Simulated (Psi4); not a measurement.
# B3LYP/6-31G(d) (Cartesian functions) run of SiHCl3 (trichlorosilane), part 2 of 2

Psi4 1.11. Earlier steps stand in the parts before.

### 3 The distorted shape, same level

File job.py:

```python
import psi4

psi4.set_memory(2200000000)
psi4.set_num_threads(1)
psi4.set_output_file('output.dat', False)

geom = psi4.geometry("""
Cl     1.611732    -2.128501     1.345252
Si    -0.160498    -1.569761     0.528812
Cl     0.017700     1.933700    -0.491290
Cl    -0.555218    -2.727591    -1.090818
H     -1.230508    -1.736131     1.521522
units angstrom
symmetry c1
no_reorient
no_com
""")

options = {'basis': '6-31G*', 'puream': False, 'e_convergence': 1e-09, 'd_convergence': 1e-08, 'scf_type': 'pk', 'dft_radial_points': 99, 'dft_spherical_points': 590}
psi4.set_options(options)

energy_value, wavefunction = psi4.gradient('B3LYP', molecule=geom, return_wfn=True)
psi4.oeprop(wavefunction, 'LOWDIN_CHARGES', 'WIBERG_LOWDIN_INDICES', 'MAYER_INDICES', title='B3LYP')
print('gradient / Eh bohr^-1')
print(energy_value.np.round(6))
print(f'energy = {wavefunction.energy():.10f} Eh')
```

Run with:

```sh
$ python job.py
```

output.dat:

```text
Psi4 1.11 release

gradient() will perform analytic gradient computation.

   => Loading Basis Set <=

    Name: 6-31G*
    Role: ORBITAL
    Keyword: BASIS

         ---------------------------------------------------------
                                   SCF
                              RKS Reference
                        1 Threads,   2098 MiB Core
         ---------------------------------------------------------

  ==> Geometry <==

    Molecular point group: c1
    Full point group: C1

    Geometry (in Angstrom), charge = 0, multiplicity = 1:

       Center              X                  Y                   Z               Mass
    ------------   -----------------  -----------------  -----------------  -----------------
         CL           1.611732000000    -2.128501000000     1.345252000000    34.968852682000
         SI          -0.160498000000    -1.569761000000     0.528812000000    27.976926534650
         CL           0.017700000000     1.933700000000    -0.491290000000    34.968852682000
         CL          -0.555218000000    -2.727591000000    -1.090818000000    34.968852682000
         H           -1.230508000000    -1.736131000000     1.521522000000     1.007825032230

  Running in c1 symmetry.

  Rotational constants: A =      0.07921  B =      0.02568  C =      0.02036 [cm^-1]
  Rotational constants: A =   2374.66999  B =    769.75335  C =    610.36163 [MHz]
  Nuclear repulsion =  282.676169915692697

  Charge       = 0
  Multiplicity = 1
  Electrons    = 66
  Nalpha       = 33
  Nbeta        = 33

  ==> Algorithm <==

  SCF Algorithm Type is PK.
  DIIS enabled.
  MOM disabled.
  Fractional occupation disabled.
  Guess Type is SAD.
  Energy threshold   = 1.00e-09
  Density threshold  = 1.00e-08
  Integral threshold = 1.00e-12

  ==> Primary Basis <==

  Basis Set: 6-31G*
    Blend: 6-31G*
    Number of shells: 34
    Number of basis functions: 78
    Number of Cartesian functions: 78
    Spherical Harmonics?: false
    Max angular momentum: 2

  ==> DFT Potential <==

   => LibXC <=

    Version 7.1.2

   => Composite Functional: B3LYP <=

    B3LYP Hyb-GGA Exchange-Correlation Functional

    Deriv               =              1
    GGA                 =           TRUE
    Meta                =          FALSE

    Exchange Hybrid     =           TRUE
    MP2 Hybrid          =          FALSE

   => Exchange Functionals <=

    0.0800   Slater exchange
    0.7200         Becke 88

   => Exact (HF) Exchange <=

    0.2000               HF

   => Correlation Functionals <=

    0.1900   Vosko, Wilk & Nusair (VWN5_RPA)
    0.8100   Lee, Yang & Parr

   => LibXC Density Thresholds  <==

    XC_HYB_GGA_XC_B3LYP:  1.00E-15

   => Molecular Quadrature <=

    Radial Scheme          =       TREUTLER
    Pruning Scheme         =           NONE
    Nuclear Scheme         =       TREUTLER

    Blocking Scheme        =         OCTREE
    BS radius alpha        =              1
    Pruning alpha          =              1
    Radial Points          =             99
    Spherical Points       =            590
    Total Points           =         274372
    Total Blocks           =           2101
    Max Points             =            256
    Max Functions          =             71
    Weights Tolerance      =       1.00E-15

  ==> Integral Setup <==

  Using in-core PK algorithm.
   Calculation information:
      Number of atoms:                   5
      Number of AO shells:              34
      Number of primitives:            112
      Number of atomic orbitals:        78
      Number of basis functions:        78

      Integral cutoff                 1.00e-12
      Number of threads:                 1

  Performing in-core PK
  Using 9495642 doubles for integral storage.
  We computed 125638 shell quartets total.
  Whereas there are 177310 unique shell quartets.

  ==> DiskJK: Disk-Based J/K Matrices <==

    J tasked:                  Yes
    K tasked:                  Yes
    wK tasked:                  No
    Memory [MiB]:             1162
    Schwarz Cutoff:          1E-12

  Cached 100.0% of DFT collocation blocks in 0.401 [GiB].

  Minimum eigenvalue in the overlap matrix is 9.2439187819E-03.
  Reciprocal condition number of the overlap matrix is 1.7719956314E-03.
    Using symmetric orthogonalization.

  ==> Pre-Iterations <==

  SCF Guess: Superposition of Atomic Densities via on-the-fly atomic UHF (no occupation information).

   -------------------------
    Irrep   Nso     Nmo
   -------------------------
     A         78      78
   -------------------------
    Total      78      78
   -------------------------

  ==> Iterations <==

                        Total Energy        Delta E     RMS |[F,P]|

   @RKS iter SAD: -1670.42566659499516   -1.67043e+03   0.00000e+00
   @RKS iter   1: -1670.52478222530840   -9.91156e-02   5.36354e-03 DIIS/ADIIS
   @RKS iter   2: -1663.60999417390644    6.91479e+00   2.32222e-02 DIIS/ADIIS
   @RKS iter   3: -1670.56784640119645   -6.95785e+00   5.15374e-03 DIIS/ADIIS
   @RKS iter   4: -1670.64932976725822   -8.14834e-02   2.55141e-03 DIIS/ADIIS
   @RKS iter   5: -1670.67469721953285   -2.53675e-02   1.53602e-03 DIIS/ADIIS
   @RKS iter   6: -1670.68824111414870   -1.35439e-02   1.25420e-04 DIIS/ADIIS
   @RKS iter   7: -1670.68830481224609   -6.36981e-05   2.40561e-05 DIIS
   @RKS iter   8: -1670.68830696741634   -2.15517e-06   7.77413e-06 DIIS
   @RKS iter   9: -1670.68830732493939   -3.57523e-07   1.42224e-06 DIIS
   @RKS iter  10: -1670.68830733510958   -1.01702e-08   1.76365e-07 DIIS
   @RKS iter  11: -1670.68830733528557   -1.75987e-10   5.42019e-08 DIIS
   @RKS iter  12: -1670.68830733531718   -3.16049e-11   1.70962e-08 DIIS
   @RKS iter  13: -1670.68830733532059   -3.41061e-12   8.86079e-09 DIIS
  Energy and wave function converged.

  ==> Post-Iterations <==

   Electrons on quadrature grid:
      Ntotal   =   65.9999990717 ; deviation = -9.283e-07

    Orbital Energies [Eh]
    ---------------------

    Doubly Occupied:

       1A   -101.610361     2A   -101.610360     3A   -101.498942
       4A    -66.301504     5A     -9.529295     6A     -9.529292
       7A     -9.410228     8A     -7.290942     9A     -7.290930
      10A     -7.284603    11A     -7.284595    12A     -7.283747
      13A     -7.283736    14A     -7.174349    15A     -7.164957
      16A     -7.164948    17A     -5.441750    18A     -3.802186
      19A     -3.801048    20A     -3.798089    21A     -0.913851
      22A     -0.887379    23A     -0.730625    24A     -0.596474
      25A     -0.474460    26A     -0.474231    27A     -0.424036
      28A     -0.393648    29A     -0.391992    30A     -0.381450
      31A     -0.280822    32A     -0.263249    33A     -0.263172

    Virtual:

      34A     -0.198070    35A     -0.041625    36A     -0.038460
      37A      0.036519    38A      0.105024    39A      0.159905
      40A      0.166412    41A      0.210214    42A      0.325193
      43A      0.333584    44A      0.362686    45A      0.380306
      46A      0.409056    47A      0.445857    48A      0.456249
      49A      0.457477    50A      0.466722    51A      0.477464
      52A      0.482264    53A      0.504101    54A      0.546239
      55A      0.591575    56A      0.621404    57A      0.652154
      58A      0.656643    59A      0.798223    60A      0.800740
      61A      0.808146    62A      0.808242    63A      0.820936
      64A      0.865333    65A      0.892299    66A      0.920121
      67A      0.922119    68A      0.931359    69A      0.933117
      70A      0.933119    71A      0.948091    72A      1.014290
      73A      1.206068    74A      1.254144    75A      2.798878
      76A      4.187192    77A      4.190318    78A      4.268849

    Final Occupation by Irrep:
              A
    DOCC [    33 ]
    NA   [    33 ]
    NB   [    33 ]

  @RKS Final Energy: -1670.68830733532059

   => Energetics <=

    Nuclear Repulsion Energy =            282.6761699156926966
    One-Electron Energy =               -2869.9834394631825489
    Two-Electron Energy =                1001.9748668398891596
    DFT Exchange-Correlation Energy =     -85.3559046277200224
    Empirical Dispersion Energy =           0.0000000000000000
    VV10 Nonlocal Energy =                  0.0000000000000000
    Total Energy =                      -1670.6883073353205873

Computation Completed

Properties will be evaluated at   0.000000,   0.000000,   0.000000 [a0]

Properties computed using the SCF density matrix

 Multipole Moments:

 ------------------------------------------------------------------------------------
     Multipole            Electronic (a.u.)      Nuclear  (a.u.)        Total (a.u.)
 ------------------------------------------------------------------------------------

 L = 1.  Multiply by 2.5417464519 to convert [e a0] to [Debye]
 Dipole X            :        -28.2607552           27.9380096           -0.3227456
 Dipole Y            :        136.3871839         -138.6935180           -2.3063341
 Dipole Z            :         -8.4022300            9.2565173            0.8542872
 Magnitude           :                                                    2.4805540

 ------------------------------------------------------------------------------------

	total time  =          5 seconds =       0.08 minutes

         ------------------------------------------------------------
                                   SCF GRAD
         ------------------------------------------------------------

  ==> Geometry <==

    Molecular point group: c1
    Full point group: C1

    Geometry (in Angstrom), charge = 0, multiplicity = 1:

       Center              X                  Y                   Z               Mass
    ------------   -----------------  -----------------  -----------------  -----------------
         CL           1.611732000000    -2.128501000000     1.345252000000    34.968852682000
         SI          -0.160498000000    -1.569761000000     0.528812000000    27.976926534650
         CL           0.017700000000     1.933700000000    -0.491290000000    34.968852682000
         CL          -0.555218000000    -2.727591000000    -1.090818000000    34.968852682000
         H           -1.230508000000    -1.736131000000     1.521522000000     1.007825032230

  Nuclear repulsion =  282.676169915692697

  ==> Basis Set <==

  Basis Set: 6-31G*
    Blend: 6-31G*
    Number of shells: 34
    Number of basis functions: 78
    Number of Cartesian functions: 78
    Spherical Harmonics?: false
    Max angular momentum: 2

  ==> DirectJKGrad: Integral-Direct SCF Gradients <==

    Gradient:                    1
    J tasked:                  Yes
    K tasked:                  Yes
    wK tasked:                  No
    Integrals threads:           1
    Schwarz Cutoff:          1E-12

  ==> DFT Potential <==

   => LibXC <=

    Version 7.1.2

   => Composite Functional: B3LYP <=

    B3LYP Hyb-GGA Exchange-Correlation Functional

    Deriv               =              1
    GGA                 =           TRUE
    Meta                =          FALSE

    Exchange Hybrid     =           TRUE
    MP2 Hybrid          =          FALSE

   => Exchange Functionals <=

    0.0800   Slater exchange
    0.7200         Becke 88

   => Exact (HF) Exchange <=

    0.2000               HF

   => Correlation Functionals <=

    0.1900   Vosko, Wilk & Nusair (VWN5_RPA)
    0.8100   Lee, Yang & Parr

   => LibXC Density Thresholds  <==

    XC_HYB_GGA_XC_B3LYP:  1.00E-15

   => Molecular Quadrature <=

    Radial Scheme          =       TREUTLER
    Pruning Scheme         =           NONE
    Nuclear Scheme         =       TREUTLER

    Blocking Scheme        =         OCTREE
    BS radius alpha        =              1
    Pruning alpha          =              1
    Radial Points          =             99
    Spherical Points       =            590
    Total Points           =         274372
    Total Blocks           =           2101
    Max Points             =            256
    Max Functions          =             71
    Weights Tolerance      =       1.00E-15

  -Total Gradient:
     Atom            X                  Y                   Z
    ------   -----------------  -----------------  -----------------
       1       -0.003002679486    -0.005876359618    -0.000898759000
       2       -0.004416781845    -0.010902044232     0.006611372633
       3        0.001671019936     0.029009451294    -0.008620595359
       4        0.001815006816    -0.004544875018     0.004516932782
       5        0.003936801366    -0.007683573709    -0.001612585239

	total time  =          3 seconds =       0.05 minutes

Properties will be evaluated at   0.000000,   0.000000,   0.000000 [a0]

Properties computed using the B3LYP density matrix

  Lowdin Charges: (a.u.)
   Center  Symbol    Alpha    Beta     Spin     Total
       1    CL     8.52560  8.52560  0.00000 -0.05120
       2    SI     6.76851  6.76851  0.00000  0.46298
       3    CL     8.69930  8.69930  0.00000 -0.39859
       4    CL     8.52583  8.52583  0.00000 -0.05165
       5     H     0.48076  0.48076  0.00000  0.03847

  Total alpha = 33.00000, Total beta = 33.00000, Total charge =  0.00000

  Mayer Bond Indices:

  Irrep: 1 Size: 5 x 5

                 1                   2                   3                   4                   5

    1     0.00000000000000     1.11236637536391     0.06808978264304     0.02121595488466     0.01790886180912
    2     1.11236637536391     0.00000000000000     0.67998231383324     1.11236382580700     0.87905929756164
    3     0.06808978264304     0.67998231383324     0.00000000000000     0.06808986313932     0.05062815193119
    4     0.02121595488466     1.11236382580700     0.06808986313932     0.00000000000000     0.01790867274111
    5     0.01790886180912     0.87905929756164     0.05062815193119     0.01790867274111     0.00000000000000

  Atomic Valences:

 #  #
 Irrep: 1
      1:    1.219580974700726
      2:    3.783771812565787
      3:    0.866790111546782
      4:    1.219578316572098
      5:    0.965504984043055

  Wiberg Bond Indices using Orthogonal Lowdin Orbitals:

  Irrep: 1 Size: 5 x 5

                 1                   2                   3                   4                   5

    1     0.00000000000000     1.30046310230982     0.08844438995000     0.08505677119882     0.04149175202590
    2     1.30046310230982     0.00000000000000     0.64067616608975     1.30158158993532     0.88252808821671
    3     0.08844438995000     0.64067616608975     0.00000000000000     0.08870288127194     0.04373045563910
    4     0.08505677119882     1.30158158993532     0.08870288127194     0.00000000000000     0.04073976711678
    5     0.04149175202590     0.88252808821671     0.04373045563910     0.04073976711678     0.00000000000000

  Atomic Valences:

 #  #
 Irrep: 1
      1:    1.515456015484546
      2:    4.125248946551603
      3:    0.861553892950786
      4:    1.516081009522859
      5:    1.008490062998494
```

On the terminal:

```text
gradient / Eh bohr^-1
[[-0.003003 -0.005876 -0.000899]
 [-0.004417 -0.010902  0.006611]
 [ 0.001671  0.029009 -0.008621]
 [ 0.001815 -0.004545  0.004517]
 [ 0.003937 -0.007684 -0.001613]]
energy = -1670.6883073353 Eh
```

Wall time 9 s (1 thread of AMD EPYC 9R45 (Zen 5), shared host); peak memory 0.7 GiB.

### 4 Summary of results

This closing draws on all 2 parts.

At B3LYP/6-31G* (Cartesian functions):

```
                                                           quantity           value
                                          first shape: total energy  -1670.82765 Eh
                                         first shape: dipole moment          1.08 D
                                           first shape: HOMO energy        -9.11 eV
                                           first shape: LUMO energy        -0.33 eV
                                         first shape: HOMO–LUMO gap         8.78 eV
                              first shape: largest force on an atom      0.548 eV/Å
                                      distorted shape: total energy  -1670.68831 Eh
                                     distorted shape: dipole moment          6.30 D
                                       distorted shape: HOMO energy        -7.16 eV
                                       distorted shape: LUMO energy        -5.39 eV
                                     distorted shape: HOMO–LUMO gap         1.77 eV
                          distorted shape: largest force on an atom      1.559 eV/Å
energy change with the Si2–Cl3 bond stretched from 2.030 to 3.653 Å        3.792 eV
```

In words: One bond (distorted shape) is far stretched, which a spin-restricted single reference describes badly; a broken-symmetry solution may lie lower. With the Si2–Cl3 bond stretched from 2.030 to 3.653 Å the energy rises by 3.79 eV (87 kcal/mol). The first shape isn't relaxed at this level, so the change isn't measured from a minimum. A restricted reference can't describe the breaking bond well at this length. The largest force (first shape) is 0.55 eV/Å: the shape isn't a stationary point for this species at this level. Mulliken charges (first shape) run from -0.17 on Cl1 to +0.53 on Si2; they depend strongly on the basis. The measured dipole moment is 0.86 D (NIST CCCBDB); the computed value is 0.22 D (25 %) too high.
